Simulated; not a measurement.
A first try at a cohesive energy from free atoms of Rb3Ba and its free atoms, using the Python package of the program (0.2.0).

`cohesive.py`:
```python
"""Binding of Rb3Ba against spin-polarised atoms in a box."""

from collections import Counter
import warnings

import dft

PHASES = {
    "Rb3Ba": (
        [[0.0, 5.51443, 5.51443], [5.51443, 0.0, 5.51443], [5.51443, 5.51443, 0.0]],
        [
            ("Rb", [0.25, 0.25, 0.25]),
            ("Rb", [0.75, 0.75, 0.75]),
            ("Rb", [0.5, 0.5, 0.5]),
            ("Ba", [0.0, 0.0, 0.0]),
        ],
    ),
}


def build(vectors, sites):
    crystal = dft.Crystal(lattice=dft.Lattice.of(vectors))
    for symbol, position in sites:
        crystal = crystal.atom(symbol, position)
    return crystal


def counts(outcome):
    return Counter(site.symbol for site in outcome.lattice.sites)

UNPAIRED = {"Rb": 1, "Ba": 0}  # unpaired electrons of the free atoms


def run_phase(name, crystal):
    calc = crystal.calculation()
    calc = calc.functional("PBE", dispersion="d3bjatm")
    calc = calc.basis(38 * dft.Ry)
    calc = calc.kpoints(spacing=0.3)
    calc = calc.occupations("cold", width=0.02)
    if name.endswith(" atom"):
        calc = calc.kpoints(1, 1, 1).occupations("fermi_dirac", width=0.01)
        return calc.run(threads=1, backend="cpu")
    calc = calc.relax(force_tolerance=0.02, max_steps=30, cell=True)
    return calc.run(threads=1, backend="cpu")


def main() -> None:
    warnings.simplefilter("ignore")

    phases = {name: build(*cell) for name, cell in PHASES.items()}
    # a box with unlike edges lets an open shell break the spherical symmetry
    for element, moment in UNPAIRED.items():
        phases[f"{element} atom"] = dft.Lattice.orthorhombic(9.0, 9.5, 10.0).atom(element, (0.5, 0.5, 0.5))

    done = {name: run_phase(name, crystal) for name, crystal in phases.items()}

    print({element: round(done[f"{element} atom"].report["magnetization_mub"], 2) for element in UNPAIRED}, "muB on the free atoms")
    solid = done["Rb3Ba"]
    n = counts(solid)
    binding = (sum(k * done[f"{e} atom"].report["energy_sigma0_ev"] for e, k in n.items()) - solid.report["energy_sigma0_ev"]) / sum(n.values())
    print(f"cohesive energy {binding:.3f} eV/atom = {96.4853 * binding:.0f} kJ/mol of atoms (no zero-point energy)")


if __name__ == "__main__":
    main()
```

`python cohesive.py` gives:
```text
{'Rb': 0.0, 'Ba': 0.0} muB on the free atoms
cohesive energy 0.922 eV/atom = 89 kJ/mol of atoms (no zero-point energy)
```

No error stopped it. What is wrong with the input all the same?

The fault: the free atoms are run without spin. The change:

```diff
--- before
+++ after
@@ -41,2 +41,4 @@
         calc = calc.kpoints(1, 1, 1).occupations("fermi_dirac", width=0.01)
+        if UNPAIRED[name.split()[0]]:
+            calc = calc.spin("collinear")
         return calc.run(threads=1, backend="cpu")
@@ -52,3 +54,3 @@
     for element, moment in UNPAIRED.items():
-        phases[f"{element} atom"] = dft.Lattice.orthorhombic(9.0, 9.5, 10.0).atom(element, (0.5, 0.5, 0.5))
+        phases[f"{element} atom"] = dft.Lattice.orthorhombic(9.0, 9.5, 10.0).atom(element, (0.5, 0.5, 0.5), moment=moment or None)
```

The mended script runs so:

Output of `python cohesive.py`:
```text
{'Rb': 1.0, 'Ba': 0.0} muB on the free atoms
cohesive energy 0.842 eV/atom = 81 kJ/mol of atoms (no zero-point energy)
```

Caveats:
- Other magnetic orders than the one started from may lie lower.
- Dispersion corrections can be off by several per cent in the lattices of metals, and by several GPa in the pressure at a fixed cell.
- For the metals among these phases the mesh is modest: differences between phases can be off by up to 40 meV an atom.
- The cells come from databases of deposited and of computed structures, and not all need be stable phases.
- Free atoms in a box carry small image and symmetry errors, and spin-orbit coupling is left out.
- It ran for 57 s on 1 thread of Arm Neoverse V2, on a shared host, peak memory 0.85 GiB.
